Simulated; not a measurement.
# Si7Ge: the cost of one run

Program: an electronic-structure code. Level of theory: DFT PBE, scalar-relativistic, plane waves, PAW. These are calculated values, not measurements.

17 further runs of the same task are left out: 17 set aside as unsound or not needed. Runs told in other sessions of the task aren't counted.

## 1. The structure to begin with

Symmetry: P-43m, No. 215, cubic system. Conventional cell: a = 5.500 Å, b = 5.500 Å, c = 5.500 Å, α = 90.00°, β = 90.00°, γ = 90.00°. Si (site symmetry 3m) is surrounded by 3 Si at 2.37 Å and 1 Ge at 2.41 Å. Si (site symmetry -42m) is surrounded by 4 Si at 2.37 Å. Ge (site symmetry -43m) has 4 Si at 2.41 Å in its first shell of neighbours.

Coordinates:

```cif
data_structure
_symmetry_space_group_name_H-M 'P 1'
_symmetry_Int_Tables_number 1
_cell_length_a 5.5005
_cell_length_b 5.5005
_cell_length_c 5.5005
_cell_angle_alpha 90.000
_cell_angle_beta 90.000
_cell_angle_gamma 90.000
_cell_volume 166.42
loop_
_atom_site_label
_atom_site_type_symbol
_atom_site_fract_x
_atom_site_fract_y
_atom_site_fract_z
_atom_site_occupancy
Si1 Si 0.25290 0.25290 0.25290 1
Si2 Si 0.00000 0.50000 0.50000 1
Si3 Si 0.50000 0.50000 0.00000 1
Si4 Si 0.50000 0.00000 0.50000 1
Si5 Si 0.74710 0.25290 0.74710 1
Si6 Si 0.74710 0.74710 0.25290 1
Si7 Si 0.25290 0.74710 0.74710 1
Ge1 Ge 0.00000 0.00000 0.00000 1
```

It goes back to an entry of the Materials Project, which need not be the stable form.

This cell was relaxed beforehand with the same method: volume 20.80 Å³/atom, gap on the mesh 0.42 eV.

## 2. What is varied

The energy is mapped over volume and the cell's shape.

The axes are (1) volume per atom: 7 values from 17.47 to 24.13 Å³; (2) c/a of the conventional cell: 7 values from 0.886 to 1.128.

Nothing else is relaxed (fractional coordinates fixed). Energies count from the relaxed crystal. Points are written as (first, second).

## 3. Point (18.58 Å³, 0.886)

File input.yaml:

```yaml
crystal:
  lattice:
    - [5.514842902, 0.0, 0.0]
    - [0.0, 5.514842902, 0.0]
    - [0.0, 0.0, 4.8883567483]
  atoms:
    - { symbol: Si, position: [0.2529043757, 0.2529043757, 0.2529043757] }
    - { symbol: Si, position: [0.0, 0.5, 0.5] }
    - { symbol: Si, position: [0.5, 0.5, 0.0] }
    - { symbol: Si, position: [0.5, 0.0, 0.5] }
    - { symbol: Si, position: [0.7470956243, 0.2529043757, 0.7470956243] }
    - { symbol: Si, position: [0.7470956243, 0.7470956243, 0.2529043757] }
    - { symbol: Si, position: [0.2529043757, 0.7470956243, 0.7470956243] }
    - { symbol: Ge, position: [0.0, 0.0, 0.0] }
basis:
  ecutwfc: 420
kpoints:
  mp_grid: { grid: [8, 8, 8] }
hamiltonian:
  xc: pbe
  pseudopotentials: { kind: paw, paw: { folder: soft_1 } }
scf:
  occupations: { method: gaussian, width: 0.05 }
output:
  forces: true
  stress: true
  eigenvalues: true
```

On the command line:

```bash
dft run input.yaml --threads 2 --pin off --max-ram 4096MiB --backend cpu --events-out ev --progress --plain --runs-dir out
```

Q: Estimate wall time and peak memory on 2 threads of Intel Xeon 6975P-C (Granite Rapids), shared host.

About 9 s, with a peak of 0.55 GiB.
